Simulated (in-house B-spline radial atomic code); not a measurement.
# Lr³⁰⁺: ionisation energy by several methods

Aim: the ionisation energy of Lr³⁰⁺ by several methods, each as the difference of two self-consistent energies (Lr³⁰⁺ and the next ion, [Xe] 4f14 5d4).

Program: in-house B-spline radial atomic code version 1. Level of theory: Dirac-Coulomb, several functionals; spherical all-electron atom at the radial basis limit. These are calculated values, not measurements, unless marked.

## 1. Starting point

- element: lawrencium (Z = 103)
- charge: +30
- electrons: 73
- configuration: [Xe] 4f14 5d5
- nucleus: Fermi, rms radius 5.947 fm

Outer shells as boxes (Hund's rule):

[Xe] 4f14 5d5
```
[Xe] core
4f [↑↓][↑↓][↑↓][↑↓][↑↓][↑↓][↑↓]
5d [↑ ][↑ ][↑ ][↑ ][↑ ]
```

The boxes only draw the filling; these runs are spin-restricted and spherical.

## 2. relativistic LDA

The run's settings:

```ini
Z = 103
electrons = 73.0
configuration = [Xe] 4f14 5d5
hamiltonian = dirac
method = lda_x_rel,vwn
spin_polarised = False
nucleus = fermi
rms_radius = 5.946506266393366
mass_number = 266
atomic_mass = 266.119874
speed_of_light = 137.035999084
```

From the run's result record (rounded, not every field):

```text
{
  "status": "converged",
  "scf [iteration, energy, orbital gradient]": [
    [1, -37034.2594474, 6.19],
    [2, -37185.5234331, 2.94],
    [3, -37222.598806, 0.872],
    [4, -37225.6882944, 0.242],
    [5, -37225.8737665, 0.104],
    [6, -37225.9299125, 0.00714],
    [7, -37225.9300319, 3.97e-05],
    [8, -37225.9300319, 1.7e-06],
    [9, -37225.9300319, 5.74e-08]
  ],
  "energy [hartree]": {"total": -37225.9300319, "kinetic": 48822.5135115, "nuclear": -96816.2316415, "coulomb": 11201.2582534, "xc": -433.470155294},
  "qed [hartree]": {"self_energy": 55.96968, "uehling": -16.86861, "wichmann_kroll": 1.007321},
  "recoil [hartree]": 0.04098623,
  "orbitals [hartree, bohr; first row names the columns]": [
    ["name", "occ", "eps", "<r>", "<r^2>", "<1/r>", "r_max", "density_at_nucleus", "small_component", "self_energy", "hyperfine_A/g_I (MHz)"],
    ["1s1/2", 2.0, -5616.3599, 0.011501, 0.00018921, 151.53, 0.0065446, 5082300.0, 0.16529, 20.536, 809180000.0],
    ["2s1/2", 2.0, -1123.8649, 0.047306, 0.0027288, 39.439, 0.040694, 976670.0, 0.039956, 3.7092, 142530000.0],
    ["2p1/2", 2.0, -1091.0767, 0.037571, 0.0018219, 39.532, 0.027916, 152010.0, 0.040258, 0.76252, 50916000.0],
    ["2p3/2", 4.0, -844.57688, 0.049343, 0.0029715, 25.919, 0.038345, "-", 0.032276, 0.48172, 2328600.0],
    ["3s1/2", 2.0, -317.32622, 0.12384, 0.017731, 14.145, 0.11565, 239020.0, 0.013966, 0.88599, 34397000.0],
    ["3p1/2", 2.0, -301.93161, 0.11536, 0.015685, 14.086, 0.10609, 42031.0, 0.013973, 0.21769, 12814000.0],
    ["3p3/2", 4.0, -243.28441, 0.1363, 0.021635, 10.454, 0.12647, "-", 0.0116, 0.14201, 585580.0],
    ["3d3/2", 4.0, -219.27396, 0.11662, 0.015965, 10.365, 0.096189, "-", 0.011512, 0.0027421, 313020.0],
    ["3d5/2", 6.0, -208.18823, 0.12258, 0.017511, 9.7268, 0.10141, "-", 0.010967, 0.025179, 112990.0],
    ["4s1/2", 2.0, -108.35748, 0.2654, 0.079717, 6.1038, 0.25534, 68853.0, 0.0053531, 0.25336, 9873200.0],
    ["4p1/2", 2.0, -101.08862, 0.26156, 0.078083, 6.0063, 0.24996, 12186.0, 0.005265, 0.060686, 3636900.0],
    ["4p3/2", 4.0, -84.71682, 0.30036, 0.10246, 4.7588, 0.28781, "-", 0.0043511, 0.039485, 165320.0],
    ["4d3/2", 4.0, -73.306065, 0.29218, 0.098251, 4.6005, 0.27348, "-", 0.0041472, 0.0016579, 83231.0],
    ["4d5/2", 6.0, -70.407574, 0.30296, 0.10538, 4.3748, 0.28372, "-", 0.0039437, 0.0072873, 29894.0],
    ["5s1/2", 2.0, -47.330988, 0.51535, 0.29643, 2.9241, 0.50637, 21444.0, 0.0020974, 0.078742, 3071800.0],
    ["5p1/2", 2.0, -44.131833, 0.52371, 0.30726, 2.8356, 0.51249, 3717.2, 0.0020142, 0.018325, 1102800.0],
    ["5p3/2", 4.0, -39.093527, 0.58594, 0.3838, 2.388, 0.57752, "-", 0.0017225, 0.012425, 52224.0],
    ["4f5/2", 6.0, -55.364086, 0.28219, 0.09195, 4.1615, 0.23377, "-", 0.003619, -0.0014434, 16125.0],
    ["4f7/2", 8.0, -54.526869, 0.28719, 0.09507, 4.0772, 0.23811, "-", 0.0035352, 0.0012039, 8468.6],
    ["5d3/2", 2.0, -34.198876, 0.60699, 0.41459, 2.2464, 0.59351, "-", 0.0015701, 0.00056885, 24853.0],
    ["5d5/2", 3.0, -33.330072, 0.62334, 0.4369, 2.1677, 0.61093, "-", 0.0015126, 0.0022592, 9055.3]
  ],
  "sum_r [bohr^k]": {"-1": 940.3463, "1": 19.35408, "2": 8.28906},
  "density_at_nucleus [bohr^-3]": 13196520.0,
  "ionisation_energy [hartree]": 34.356204
}
```

Run time: 1.5 s. Hardware: 1 thread, shared host.

The run also solves the next ion with the same method; the record keeps the difference, ionisation_energy.

## 3. LDA (PW92)

Settings: those of step 2 with these lines changed.

```diff
@@ -4,3 +4,3 @@
 hamiltonian = dirac
-method = lda_x_rel,vwn
+method = lda,pw
 spin_polarised = False
```

Result record:

```text
{
  "status": "converged",
  "iterations": 9,
  "energy [hartree]": {"total": -37330.3603253, "kinetic": 49224.8049598, "nuclear": -97241.4868867, "coulomb": 11225.3005835, "xc": -538.978981892},
  "breit [hartree]": {"gaunt": 63.84008, "retardation": -6.609018, "frequency_dependence": -1.719924},
  "qed [hartree]": {"self_energy": 56.57154, "uehling": -17.09217, "wichmann_kroll": 1.019023},
  "recoil [hartree]": 0.04092168,
  "total_with_corrections [hartree]": -37234.3098773,
  "orbitals [hartree, bohr; first row names the columns]": [
    ["name", "occ", "eps", "<r>"],
    ["1s1/2", 2.0, -5660.1698, 0.011442],
    ["2s1/2", 2.0, -1131.7948, 0.04707],
    ["2p1/2", 2.0, -1099.1397, 0.037341],
    ["2p3/2", 4.0, -848.39784, 0.049185],
    ["3s1/2", 2.0, -319.13975, 0.12335],
    ["3p1/2", 2.0, -303.67789, 0.11487],
    ["3p3/2", 4.0, -244.1265, 0.13596],
    ["3d3/2", 4.0, -219.77062, 0.1164],
    ["3d5/2", 6.0, -208.59174, 0.12238],
    ["4s1/2", 2.0, -108.8388, 0.26452],
    ["4p1/2", 2.0, -101.53083, 0.26066],
    ["4p3/2", 4.0, -84.924391, 0.29973],
    ["4d3/2", 4.0, -73.40295, 0.29179],
    ["4d5/2", 6.0, -70.482588, 0.30261],
    ["5s1/2", 2.0, -47.47096, 0.51397],
    ["5p1/2", 2.0, -44.255665, 0.52232],
    ["5p3/2", 4.0, -39.15345, 0.58505],
    ["4f5/2", 6.0, -55.362852, 0.28206],
    ["4f7/2", 8.0, -54.523095, 0.28707],
    ["5d3/2", 2.0, -34.222784, 0.6065],
    ["5d5/2", 3.0, -33.348523, 0.62293]
  ],
  "sum_r [bohr^k]": {"-1": 944.4811, "1": 19.32414, "2": 8.265833},
  "ionisation_energy [hartree]": 34.3772605,
  "ionisation_energy_with_corrections [hartree]": 34.3576826
}
```

Wall time 1.7 s (1 thread, shared host).

## 4. AM05, a GGA

Settings: those of step 3 with these lines changed.

```diff
@@ -4,3 +4,3 @@
 hamiltonian = dirac
-method = lda,pw
+method = am05
 spin_polarised = False
```

Result record:

```text
{
  "status": "converged",
  "iterations": 9,
  "energy [hartree]": {"total": -37331.6976194, "kinetic": 49230.2786413, "nuclear": -97247.1968752, "coulomb": 11225.5529883, "xc": -540.332373791},
  "breit [hartree]": {"gaunt": 63.84115, "retardation": -6.608305, "frequency_dependence": -1.719802},
  "qed [hartree]": {"self_energy": 56.59335, "uehling": -17.101, "wichmann_kroll": 1.019355},
  "recoil [hartree]": 0.04092744,
  "total_with_corrections [hartree]": -37235.6319498,
  "orbitals [hartree, bohr; first row names the columns]": [
    ["name", "occ", "eps", "<r>"],
    ["1s1/2", 2.0, -5660.4187, 0.011441],
    ["2s1/2", 2.0, -1131.8507, 0.047066],
    ["2p1/2", 2.0, -1099.0553, 0.037343],
    ["2p3/2", 4.0, -848.34459, 0.049187],
    ["3s1/2", 2.0, -319.15194, 0.12334],
    ["3p1/2", 2.0, -303.65397, 0.11487],
    ["3p3/2", 4.0, -244.10808, 0.13596],
    ["3d3/2", 4.0, -219.75429, 0.1164],
    ["3d5/2", 6.0, -208.57643, 0.12238],
    ["4s1/2", 2.0, -108.8429, 0.2645],
    ["4p1/2", 2.0, -101.52248, 0.26067],
    ["4p3/2", 4.0, -84.919243, 0.29971],
    ["4d3/2", 4.0, -73.39578, 0.29178],
    ["4d5/2", 6.0, -70.475711, 0.30259],
    ["5s1/2", 2.0, -47.466814, 0.51404],
    ["5p1/2", 2.0, -44.248023, 0.52241],
    ["5p3/2", 4.0, -39.151755, 0.58489],
    ["4f5/2", 6.0, -55.354102, 0.28206],
    ["4f7/2", 8.0, -54.514436, 0.28707],
    ["5d3/2", 2.0, -34.217846, 0.60622],
    ["5d5/2", 3.0, -33.343514, 0.62255]
  ],
  "sum_r [bohr^k]": {"-1": 944.5371, "1": 19.32188, "2": 8.262238},
  "ionisation_energy [hartree]": 34.3716429,
  "ionisation_energy_with_corrections [hartree]": 34.3521126
}
```

Wall time 1.5 s (1 thread, shared host).

## 5. Results

| method | rung | total energy (hartree) | ΔSCF (eV) | −ε highest (eV) | ΔSCF less tabulated (eV) |
| --- | --- | --- | --- | --- | --- |
| relativistic LDA | LDA | -37225.9300 | 934.88 | 906.96 (5d5/2) | +12.88 |
| LDA (PW92) | LDA | -37330.3603 | 935.45 | 907.46 (5d5/2) | +13.45 |
| AM05 | GGA | -37331.6976 | 935.30 | 907.32 (5d5/2) | +13.30 |

The tabulated ionisation energy is 922 ± 4 eV (tabulated theoretical; NIST Atomic Spectra Database). relativistic LDA comes nearest (+12.88 eV) and LDA (PW92) is farthest (+13.45 eV, 1.5 %). All methods miss on the same side by much the same amount, which points to something that they share. Open shells are averaged (over orientations, and over spins where the run is restricted), while tables refer to the lowest levels.

Members of this set that are not shown: 1 used exact exchange with fractional occupations of an open shell, which is unsound here.

Cost against accuracy (CPU time on one thread of a shared host; * marks runs that also wrote radial tables):

| method | CPU time | miss (eV) |
| --- | --- | --- |
| relativistic LDA | 1.5 s | +12.88 |
| AM05 | 1.5 s | +13.30 |
| LDA (PW92) | 1.7 s | +13.45 |
